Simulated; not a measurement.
# GeC (singlet): one geometry, many settings at distance Ge1–C2 = 2.606 Å, part 2 of 2

Gaussian basis; the settings change from run to run. Earlier steps stand in the parts before.

## Step 8: BCCD(T) on RHF/def2-mTZVP

in.yaml reads:

```yaml
crystal:
  periodic: [false, false, false]
  atoms:
    - {symbol: Ge, position_ang: [0.000000, 0.000000, 0.000000]}
    - {symbol: C, position_ang: [0.000000, 0.000000, 2.606000]}
basis:
  gaussian: {orbitals: def2-mTZVP}
magnetization: {spin_polarized: false}
correlation: {method: bccd_t, electrons: outside_noble_gas}
output: {forces: true}
```

Started as:

```
$ dft run in.yaml --threads 1 --pin off --events-out ev --progress --plain --max-ram 2393MiB
```

Log:

```text
Functional definition: HF
  name "HF"
  cite "Fock, Z. Phys. 61, 126 (1930) doi:10.1007/BF01340294"
  parent pbe
  exchange = exact_x
  correlation = 0
511 factors; integrals over basis functions are off by at most 3.5e-4 eV
mean field evaluation 1: about -57493.6643 eV, gradient 1.8e1 eV
mean field evaluation 2: about -57493.6644 eV, gradient 1.8e1 eV
mean field evaluation 4: about -57495.1468 eV, gradient 1.8e0 eV
mean field evaluation 8: about -57495.1691 eV, gradient 1.6e-1 eV
mean field evaluation 16: about -57495.2751 eV, gradient 1.2e-2 eV
mean field evaluation 32: about -57495.1632 eV, gradient 8.8e-2 eV
mean field evaluation 64: about -57495.2737 eV, gradient 1.4e-1 eV
mean field evaluation 96: about -57494.1602 eV, gradient 2.9e-6 eV
mean field evaluation 128: about -57489.7151 eV, gradient 1.9e1 eV
mean field evaluation 160: about -57495.1515 eV, gradient 7.6e-1 eV
mean field evaluation 192: about -57494.3564 eV, gradient 6.6e0 eV
mean field evaluation 224: about -57494.1602 eV, gradient 2.3e-4 eV
mean field evaluation 256: about -57493.0668 eV, gradient 9.9e-1 eV
mean field evaluation 288: about -57491.7542 eV, gradient 5.4e0 eV
mean field evaluation 320: about -57494.1594 eV, gradient 2.8e-1 eV
mean field evaluation 352: about -57490.4827 eV, gradient 2.1e1 eV
mean field evaluation 384: about -57475.6995 eV, gradient 6.9e0 eV
mean field evaluation 416: about -57493.0212 eV, gradient 3.6e-2 eV
mean field evaluation 448: about -57495.1630 eV, gradient 3.8e-3 eV
mean field evaluation 480: about -57491.7539 eV, gradient 5.3e-1 eV
mean field evaluation 512: about -57490.7823 eV, gradient 4.2e-4 eV
mean field evaluation 544: about -57491.7518 eV, gradient 2.0e-1 eV
mean field evaluation 576: about -57495.1092 eV, gradient 3.2e0 eV
mean field evaluation 608: about -57494.1575 eV, gradient 3.2e-1 eV
mean field evaluation 640: about -57486.5068 eV, gradient 3.1e1 eV
mean field evaluation 672: about -57495.2698 eV, gradient 3.6e-1 eV
mean field evaluation 704: about -57492.1702 eV, gradient 2.1e1 eV
mean field evaluation 736: about -57495.1530 eV, gradient 3.3e-1 eV
mean field evaluation 768: about -57481.4251 eV, gradient 3.3e1 eV
mean field evaluation 800: about -57495.2649 eV, gradient 5.8e-1 eV
mean field evaluation 832: about -57494.1545 eV, gradient 6.0e-1 eV
mean field evaluation 864: about -57495.0938 eV, gradient 9.7e-1 eV
mean field evaluation 896: about -57495.1677 eV, gradient 5.9e-6 eV
mean field -57495.27511103 eV, -2112.9123886330 hartree, gradient 1.8e-6 eV, S^2 0.000000; 17 other end points of the search recorded, 0 dependent functions left out; unrestricted orbitals would lower it
mean field evaluation 928: about -57498.1372 eV, gradient 2.8e-3 eV
mean field evaluation 960: about -57495.2751 eV, gradient 4.7e-6 eV
mean field evaluation 992: about -57497.9717 eV, gradient 2.6e0 eV
mean field evaluation 1024: about -57497.5291 eV, gradient 1.0e0 eV
mean field evaluation 1056: about -57498.0491 eV, gradient 1.0e0 eV
mean field evaluation 1088: about -57497.8651 eV, gradient 5.1e-1 eV
mean field evaluation 1120: about -57498.1340 eV, gradient 1.1e-1 eV
mean field evaluation 1152: about -57495.3177 eV, gradient 1.0e0 eV
mean field evaluation 1184: about -57498.1371 eV, gradient 1.2e-1 eV
mean field evaluation 1216: about -57498.1325 eV, gradient 4.9e-1 eV
mean field evaluation 1248: about -57497.8039 eV, gradient 1.9e0 eV
mean field evaluation 1280: about -57497.9283 eV, gradient 4.7e-1 eV
mean field evaluation 1312: about -57496.3193 eV, gradient 2.0e0 eV
mean field evaluation 1344: about -57498.1367 eV, gradient 1.7e-1 eV
mean field evaluation 1376: about -57493.0210 eV, gradient 2.0e-1 eV
mean field evaluation 1408: about -57493.6954 eV, gradient 6.3e0 eV
determinant -57495.27511103 eV, -2112.9123886330 hartree, with singles and doubles -57501.89956993 eV, -2113.1558330074 hartree
determinant -57495.16768434 eV, -2112.9084407751 hartree, with singles and doubles -57501.88501097 eV, -2113.1552979755 hartree
determinant -57495.16301106 eV, -2112.9082690351 hartree, with singles and doubles -57501.92444363 eV, -2113.1567470989 hartree
determinant -57494.16017762 eV, -2112.8714155861 hartree, with singles and doubles -57499.46297470 eV, -2113.0662897843 hartree
determinant -57493.15041813 eV, -2112.8343076092 hartree, with singles and doubles -57497.80900634 eV, -2113.0055075683 hartree
determinant -57493.02123137 eV, -2112.8295600835 hartree, with singles and doubles -57500.78539896 eV, -2113.1148879797 hartree
determinant -57495.27511103 eV, -2112.9123886330 hartree, with singles and doubles -57501.91899764 eV, -2113.1565469626 hartree
determinant -57495.16768434 eV, -2112.9084407751 hartree, with singles and doubles -57501.90342758 eV, -2113.1559747736 hartree
determinant -57495.16301106 eV, -2112.9082690351 hartree, with singles and doubles -57501.92426718 eV, -2113.1567406149 hartree
determinant -57493.02123137 eV, -2112.8295600835 hartree, with singles and doubles -57500.78540135 eV, -2113.1148880672 hartree
determinant -57493.02123137 eV, -2112.8295600835 hartree, with singles and doubles -57500.93657594 eV, -2113.1204436311 hartree
mean field evaluation 1440: about -57495.1751 eV, gradient 6.3e-1 eV
unrestricted determinant -57498.13722314 eV, -2113.0175693132 hartree, S^2 2.0238
15 core orbitals not correlated: weight in the atoms' cores, before any rotation towards them, 1.000 or more for the frozen orbitals, at most 0.000 for the correlated occupied ones
reference -57495.16768434 eV, -2112.9084407751 hartree; 4, 4 occupied and 36, 36 virtual orbitals, 511 factors
second order -5.36197461 eV of doubles, -0.00000000 eV of singles
cycle   1  -5.55213647 eV  change     1.2e0 eV  update   2.8e-1
cycle   2  -6.65192838 eV  change    -1.1e0 eV  update   2.3e-1
cycle   3  -6.74328635 eV  change   -9.1e-2 eV  update   4.9e-2
cycle   4  -6.71478927 eV  change    2.8e-2 eV  update   1.5e-2
cycle   5  -6.71173703 eV  change    3.1e-3 eV  update   4.2e-3
cycle   6  -6.70931939 eV  change    2.4e-3 eV  update   2.3e-3
cycle   7  -6.70911514 eV  change    2.0e-4 eV  update   8.9e-4
cycle   8  -6.70948811 eV  change   -3.7e-4 eV  update   3.4e-4
cycle   9  -6.70974484 eV  change   -2.6e-4 eV  update   1.7e-4
cycle  10  -6.71000379 eV  change   -2.6e-4 eV  update   1.1e-4
cycle  11  -6.71014432 eV  change   -1.4e-4 eV  update   7.6e-5
cycle  12  -6.71021610 eV  change   -7.2e-5 eV  update   4.9e-5
cycle  13  -6.71015638 eV  change    6.0e-5 eV  update   2.6e-5
cycle  14  -6.71016079 eV  change   -4.4e-6 eV  update   1.1e-5
cycle  15  -6.71013174 eV  change    2.9e-5 eV  update   6.4e-6
cycle  16  -6.71013228 eV  change   -5.3e-7 eV  update   3.4e-6
cycle  17  -6.71012842 eV  change    3.9e-6 eV  update   1.8e-6
cycle  18  -6.71012386 eV  change    4.6e-6 eV  update   7.9e-7
perturbative correction -0.65893030 eV, -0.0242152417 hartree
WARN: the results are in doubt because among natural orbitals full CI differs from the method by -0.103 eV
the calculation of the forces begins
Total energy: -57502.53673849 eV, -2113.1792485203 hartree
Atom 0 at     0.000000     0.000000     0.000000 Å, force    -0.000000    -0.000000     2.120576 eV/Å
Atom 1 at     0.000000     0.000000     2.606000 Å, force    -0.000000    -0.000000    -2.120576 eV/Å
Dipole moment:    -0.000000     0.000000    -0.359428 e Å
In doubt: among natural orbitals full CI differs from the method by -0.103 eV
```

It took 22 s on 1 thread of Arm Neoverse V1, shared host.

From the report: correlation -7.3691 eV; largest double amplitude 0.37. The program marks this result as in doubt; its last lines say why.

## Step 9: CCSD on RHF/STO-3G

in.yaml reads:

```yaml
crystal:
  periodic: [false, false, false]
  atoms:
    - {symbol: Ge, position_ang: [0.000000, 0.000000, 0.000000]}
    - {symbol: C, position_ang: [0.000000, 0.000000, 2.606000]}
basis:
  gaussian: {orbitals: STO-3G}
magnetization: {spin_polarized: false}
correlation: {method: ccsd, electrons: outside_noble_gas}
scf: {omitted_lower_state_checks: [cluster_reference]}
```

Same command.

Log:

```text
Functional definition: HF
  name "HF"
  cite "Fock, Z. Phys. 61, 126 (1930) doi:10.1007/BF01340294"
  parent pbe
  exchange = exact_x
  correlation = 0
these checks for a lower state are left out or cut short: cluster_reference
234 factors; integrals over basis functions are off by at most 2.3e-5 eV
mean field evaluation 1: about -56835.4194 eV, gradient 6.7e0 eV
mean field evaluation 2: about -56835.4246 eV, gradient 6.7e0 eV
mean field evaluation 4: about -56835.6538 eV, gradient 1.2e0 eV
mean field evaluation 8: about -56835.6509 eV, gradient 2.8e-2 eV
mean field evaluation 16: about -56836.2562 eV, gradient 1.3e-4 eV
mean field evaluation 32: about -56835.8989 eV, gradient 3.4e0 eV
mean field evaluation 64: about -56836.1332 eV, gradient 2.6e-2 eV
mean field evaluation 96: about -56836.2562 eV, gradient 4.5e-7 eV
mean field evaluation 128: about -56836.2565 eV, gradient 1.6e-2 eV
mean field evaluation 160: about -56836.2562 eV, gradient 3.2e-2 eV
mean field evaluation 192: about -56833.7619 eV, gradient 1.2e1 eV
mean field evaluation 224: about -56834.7404 eV, gradient 2.4e-2 eV
mean field evaluation 256: about -56835.6509 eV, gradient 1.5e-3 eV
mean field evaluation 288: about -56836.1332 eV, gradient 3.4e-2 eV
mean field -56836.25621216 eV, -2088.6938907987 hartree, gradient 2.2e-6 eV, S^2 0.000000; 20 other end points of the search recorded, 0 dependent functions left out; unrestricted orbitals would lower it
15 core orbitals not correlated, not the lowest: weight in the atoms' cores, before any rotation towards them, 0.911 or more for the frozen orbitals, at most 0.087 for the correlated occupied ones
reference -56836.25621216 eV, -2088.6938907987 hartree; 4, 4 occupied and 4, 4 virtual orbitals, 234 factors
second order -1.55350285 eV of doubles, -0.00000000 eV of singles
cycle   1  -2.06875206 eV  change   -5.2e-1 eV  update   1.9e-1
cycle   2  -2.52459336 eV  change   -4.6e-1 eV  update   1.6e-1
cycle   3  -2.05749223 eV  change    4.7e-1 eV  update   1.8e-1
cycle   4  -0.92548582 eV  change     1.1e0 eV  update   1.7e-1
cycle   5  -0.88049694 eV  change    4.5e-2 eV  update   5.2e-1
cycle   6  -1.51953441 eV  change   -6.4e-1 eV  update   5.2e-1
cycle   7  -1.73680598 eV  change   -2.2e-1 eV  update   9.5e-2
cycle   8  -1.74352949 eV  change   -6.7e-3 eV  update   1.3e-1
cycle   9  -1.65704428 eV  change    8.6e-2 eV  update   1.8e-1
cycle  10  -1.62953304 eV  change    2.8e-2 eV  update   1.5e-1
cycle  11  -1.67535849 eV  change   -4.6e-2 eV  update   3.3e-2
cycle  12  -1.61955163 eV  change    5.6e-2 eV  update   9.4e-2
cycle  13  -1.61183029 eV  change    7.7e-3 eV  update   6.3e-2
cycle  14  -1.60901412 eV  change    2.8e-3 eV  update   7.9e-2
cycle  15  -1.56893351 eV  change    4.0e-2 eV  update   2.0e-2
cycle  16  -1.57351237 eV  change   -4.6e-3 eV  update   4.1e-2
cycle  17  -1.56257494 eV  change    1.1e-2 eV  update   4.2e-2
cycle  18  -1.53463142 eV  change    2.8e-2 eV  update   3.9e-2
cycle  19  -1.47665261 eV  change    5.8e-2 eV  update   1.9e-2
cycle  20  -1.41117313 eV  change    6.5e-2 eV  update   1.8e-2
cycle  21  -1.30352573 eV  change    1.1e-1 eV  update   1.5e-2
cycle  22  -1.38987466 eV  change   -8.6e-2 eV  update   1.2e-2
cycle  23  -1.30642468 eV  change    8.3e-2 eV  update   1.3e-2
cycle  24  -1.28924822 eV  change    1.7e-2 eV  update   1.0e-2
cycle  25  -1.28919049 eV  change    5.8e-5 eV  update   7.0e-3
cycle  26  -1.25882567 eV  change    3.0e-2 eV  update   5.4e-3
cycle  27  -1.27830689 eV  change   -1.9e-2 eV  update   5.1e-3
cycle  28  -1.25979001 eV  change    1.9e-2 eV  update   3.9e-3
cycle  29  -1.26423149 eV  change   -4.4e-3 eV  update   3.9e-3
cycle  30  -1.26823675 eV  change   -4.0e-3 eV  update   2.5e-3
cycle  31  -1.27334402 eV  change   -5.1e-3 eV  update   1.7e-3
cycle  32  -1.27304167 eV  change    3.0e-4 eV  update   1.3e-3
cycle  33  -1.27378271 eV  change   -7.4e-4 eV  update   7.5e-4
cycle  34  -1.27406706 eV  change   -2.8e-4 eV  update   8.0e-4
cycle  35  -1.27413732 eV  change   -7.0e-5 eV  update   7.5e-4
cycle  36  -1.27490902 eV  change   -7.7e-4 eV  update   6.7e-4
cycle  37  -1.27454121 eV  change    3.7e-4 eV  update   6.6e-4
cycle  38  -1.27497422 eV  change   -4.3e-4 eV  update   5.8e-4
cycle  39  -1.27442516 eV  change    5.5e-4 eV  update   5.5e-4
cycle  40  -1.27323747 eV  change    1.2e-3 eV  update   4.9e-4
cycle  41  -1.27162119 eV  change    1.6e-3 eV  update   4.3e-4
cycle  42  -1.27076095 eV  change    8.6e-4 eV  update   3.5e-4
cycle  43  -1.27018994 eV  change    5.7e-4 eV  update   3.3e-4
cycle  44  -1.27020756 eV  change   -1.8e-5 eV  update   3.4e-4
cycle  45  -1.27016463 eV  change    4.3e-5 eV  update   3.5e-4
cycle  46  -1.27013332 eV  change    3.1e-5 eV  update   3.3e-4
cycle  47  -1.27019487 eV  change   -6.2e-5 eV  update   3.5e-4
cycle  48  -1.27018223 eV  change    1.3e-5 eV  update   3.3e-4
cycle  49  -1.27014069 eV  change    4.2e-5 eV  update   3.3e-4
cycle  50  -1.27055809 eV  change   -4.2e-4 eV  update   3.3e-4
cycle  51  -1.27011592 eV  change    4.4e-4 eV  update   3.4e-4
cycle  52  -1.26979733 eV  change    3.2e-4 eV  update   3.3e-4
cycle  53  -1.26967392 eV  change    1.2e-4 eV  update   3.0e-4
cycle  54  -1.26995390 eV  change   -2.8e-4 eV  update   2.8e-4
cycle  55  -1.26976754 eV  change    1.9e-4 eV  update   2.9e-4
cycle  56  -1.26956987 eV  change    2.0e-4 eV  update   2.9e-4
cycle  57  -1.26990277 eV  change   -3.3e-4 eV  update   2.3e-4
cycle  58  -1.26979788 eV  change    1.0e-4 eV  update   2.0e-4
cycle  59  -1.26983620 eV  change   -3.8e-5 eV  update   1.6e-4
cycle  60  -1.26973630 eV  change    1.0e-4 eV  update   1.5e-4
cycle  61  -1.26974478 eV  change   -8.5e-6 eV  update   1.4e-4
cycle  62  -1.26977944 eV  change   -3.5e-5 eV  update   1.5e-4
cycle  63  -1.26981613 eV  change   -3.7e-5 eV  update   1.4e-4
cycle  64  -1.26973699 eV  change    7.9e-5 eV  update   1.4e-4
cycle  65  -1.26949094 eV  change    2.5e-4 eV  update   1.3e-4
cycle  66  -1.26938505 eV  change    1.1e-4 eV  update   1.2e-4
cycle  67  -1.26939027 eV  change   -5.2e-6 eV  update   1.2e-4
cycle  68  -1.26941828 eV  change   -2.8e-5 eV  update   1.2e-4
cycle  69  -1.26935518 eV  change    6.3e-5 eV  update   1.2e-4
cycle  70  -1.26928872 eV  change    6.6e-5 eV  update   1.1e-4
cycle  71  -1.26920134 eV  change    8.7e-5 eV  update   1.0e-4
cycle  72  -1.26914938 eV  change    5.2e-5 eV  update   8.6e-5
cycle  73  -1.26913582 eV  change    1.4e-5 eV  update   8.4e-5
cycle  74  -1.26909757 eV  change    3.8e-5 eV  update   8.4e-5
cycle  75  -1.26910062 eV  change   -3.1e-6 eV  update   7.9e-5
cycle  76  -1.26907907 eV  change    2.2e-5 eV  update   7.5e-5
cycle  77  -1.26906207 eV  change    1.7e-5 eV  update   7.1e-5
cycle  78  -1.26911695 eV  change   -5.5e-5 eV  update   7.2e-5
cycle  79  -1.26908904 eV  change    2.8e-5 eV  update   7.3e-5
cycle  80  -1.26909968 eV  change   -1.1e-5 eV  update   6.6e-5
cycle  81  -1.26907321 eV  change    2.6e-5 eV  update   6.8e-5
cycle  82  -1.26904993 eV  change    2.3e-5 eV  update   6.7e-5
cycle  83  -1.26913598 eV  change   -8.6e-5 eV  update   6.7e-5
cycle  84  -1.26917983 eV  change   -4.4e-5 eV  update   6.6e-5
cycle  85  -1.26927980 eV  change   -1.0e-4 eV  update   6.4e-5
cycle  86  -1.26942013 eV  change   -1.4e-4 eV  update   6.1e-5
cycle  87  -1.26939945 eV  change    2.1e-5 eV  update   6.3e-5
cycle  88  -1.26939689 eV  change    2.6e-6 eV  update   6.3e-5
cycle  89  -1.26950806 eV  change   -1.1e-4 eV  update   5.5e-5
cycle  90  -1.26956033 eV  change   -5.2e-5 eV  update   5.4e-5
cycle  91  -1.26964112 eV  change   -8.1e-5 eV  update   4.8e-5
cycle  92  -1.26960685 eV  change    3.4e-5 eV  update   4.3e-5
cycle  93  -1.26960226 eV  change    4.6e-6 eV  update   2.7e-5
cycle  94  -1.26960895 eV  change   -6.7e-6 eV  update   2.8e-5
cycle  95  -1.26964418 eV  change   -3.5e-5 eV  update   2.6e-5
cycle  96  -1.26964561 eV  change   -1.4e-6 eV  update   2.5e-5
cycle  97  -1.26966076 eV  change   -1.5e-5 eV  update   2.5e-5
cycle  98  -1.26964624 eV  change    1.5e-5 eV  update   2.6e-5
cycle  99  -1.26970613 eV  change   -6.0e-5 eV  update   2.3e-5
cycle 100  -1.26971673 eV  change   -1.1e-5 eV  update   2.4e-5
cycle 101  -1.26975779 eV  change   -4.1e-5 eV  update   2.5e-5
cycle 102  -1.26970852 eV  change    4.9e-5 eV  update   2.4e-5
cycle 103  -1.26970245 eV  change    6.1e-6 eV  update   1.9e-5
cycle 104  -1.26965094 eV  change    5.2e-5 eV  update   1.7e-5
cycle 105  -1.26962106 eV  change    3.0e-5 eV  update   1.4e-5
cycle 106  -1.26965534 eV  change   -3.4e-5 eV  update   1.2e-5
cycle 107  -1.26964407 eV  change    1.1e-5 eV  update   1.1e-5
cycle   1  -1.26964165 eV  update   1.0e-5
cycle   2  -1.26963362 eV  change    8.0e-6 eV  update   1.1e-5
cycle   3  -1.26963064 eV  change    3.0e-6 eV  update   9.5e-6
cycle   4  -1.26962968 eV  change    9.6e-7 eV  update   8.9e-6
WARN: the results are in doubt because among natural orbitals full CI differs from the method by -4.564 eV
Total energy: -56837.52584184 eV, -2088.7405488291 hartree
In doubt: among natural orbitals full CI differs from the method by -4.564 eV
Checks for a lower state left out: cluster_reference
```

Run time: 1.3 s. Hardware: 1 thread of Arm Neoverse V1, shared host.

From the report: correlation -1.2696 eV; T1 0.117; largest double amplitude 0.99. Mind the lines of doubt at the end of the log.

## Step 10: CASSCF(6,7)/6-31G

in.yaml reads:

```yaml
crystal:
  periodic: [false, false, false]
  atoms:
    - {symbol: Ge, position_ang: [0.000000, 0.000000, 0.000000]}
    - {symbol: C, position_ang: [0.000000, 0.000000, 2.606000]}
basis:
  gaussian: {orbitals: 6-31G}
correlation: {active_space: {window: {electrons: 6, orbitals: 7}, states: [{multiplicity: 1, weights: [1, 0.5]}, {multiplicity: 3, weights: [1]}]}}
accuracy: high
output: {forces: true}
```

The command is unchanged.

Log:

```text
Functional definition: HF
  name "HF"
  cite "Fock, Z. Phys. 61, 126 (1930) doi:10.1007/BF01340294"
  parent pbe
  exchange = exact_x
  correlation = 0
609 factors; integrals over basis functions are off by at most 4.2e-9 eV
mean field evaluation 1: about -57485.4639 eV, gradient 6.2e0 eV
mean field evaluation 2: about -57485.4938 eV, gradient 6.3e0 eV
mean field evaluation 4: about -57485.7155 eV, gradient 1.3e0 eV
mean field evaluation 8: about -57485.6773 eV, gradient 3.8e-1 eV
mean field evaluation 16: about -57485.9557 eV, gradient 5.5e-4 eV
mean field evaluation 32: about -57484.9030 eV, gradient 5.7e-1 eV
mean field evaluation 64: about -57485.8343 eV, gradient 4.3e0 eV
mean field evaluation 96: about -57477.4332 eV, gradient 2.8e1 eV
mean field evaluation 128: about -57482.5791 eV, gradient 4.3e0 eV
mean field evaluation 160: about -57484.9056 eV, gradient 4.5e-1 eV
mean field evaluation 192: about -57485.6842 eV, gradient 4.2e-1 eV
mean field evaluation 224: about -57485.6705 eV, gradient 5.9e-2 eV
mean field evaluation 256: about -57485.6699 eV, gradient 3.0e-2 eV
mean field -57485.95573877 eV, -2112.5699080193 hartree, gradient 1.4e-8 eV, S^2 0.000000; 9 other end points of the search recorded, 0 dependent functions left out
reference -57485.95573877 eV, -2112.5699080193 hartree; 19, 19 occupied and 19, 19 virtual orbitals, 609 factors
state -57489.67478951 eV, -2112.7065806135 hartree
state -57489.67478951 eV, -2112.7065806135 hartree
state -57489.92149409 eV, -2112.7156468394 hartree
an earlier search ended where averaged states of different weights were degenerate, so these states were given the mean of their weights and the orbitals were optimised with it
the calculation of the forces begins
Total energy: -57489.77347134 eV, -2112.7102071038 hartree
Atom 0 at     0.000000     0.000000     0.000000 Å, force    -0.000000     0.000000     2.018416 eV/Å
Atom 1 at     0.000000     0.000000     2.606000 Å, force     0.000000    -0.000000    -2.018416 eV/Å
Dipole moment:    -0.000000     0.000000    -0.298557 e Å
```

Run time: 6.5 s. Hardware: 1 thread of Arm Neoverse V1, shared host.

From the report: 1,225 determinants; active occupations (of the averaged states) 1.97, 1.82, 0.84, 0.84, 0.18, 0.18, 0.18.

## Step 11: All runs side by side

 † marks a result that the program doubts.

| level | correlated | functions | energy (eV) | time |
| --- | --- | --- | --- | --- |
| NEVPT2(4,4)/6-31G (excited root 1 of an average) † | valence | 38 | -57494.4427 | 5.5 s |
| BCCD on RHF/cc-pVDZ † | all | 41 | -57501.5921 | 1.1 s |
| CCSD on RHF/6-31G* † | outside noble gas | 50 | -57493.7971 | 1.3 s |
| MP2 on RHF/cc-pVTZ | valence | 73 | -57504.1933 | 12 s |
| HF/pcseg-2 |  | 73 | -57495.6823 | 2 s |
| MP2 on RHF/cc-pVTZ | valence | 73 | -57504.1933 | 1.3 s |
| BCCD(T) on RHF/def2-mTZVP † | outside noble gas | 55 | -57502.5367 | 22 s |
| CCSD on RHF/STO-3G † | outside noble gas | 23 | -56837.5258 | 1.3 s |
| CASSCF(6,7)/6-31G (mean of several states) |  | 38 | -57489.7735 | 6.5 s |

## Step 12: Results

This closing draws on all 2 parts.

| quantity | value |
| --- | --- |
| runs | 9 |
| quickest | BCCD on RHF/cc-pVDZ †, 1.1 s |
| slowest | BCCD(T) on RHF/def2-mTZVP †, 22 s |

**Reading.** Total energies in different bases, with other cores or another treatment of relativity can't be set against each other. BCCD(T) on RHF/def2-mTZVP † took 19 times as long as BCCD on RHF/cc-pVDZ †; the jobs differ in more than the method.
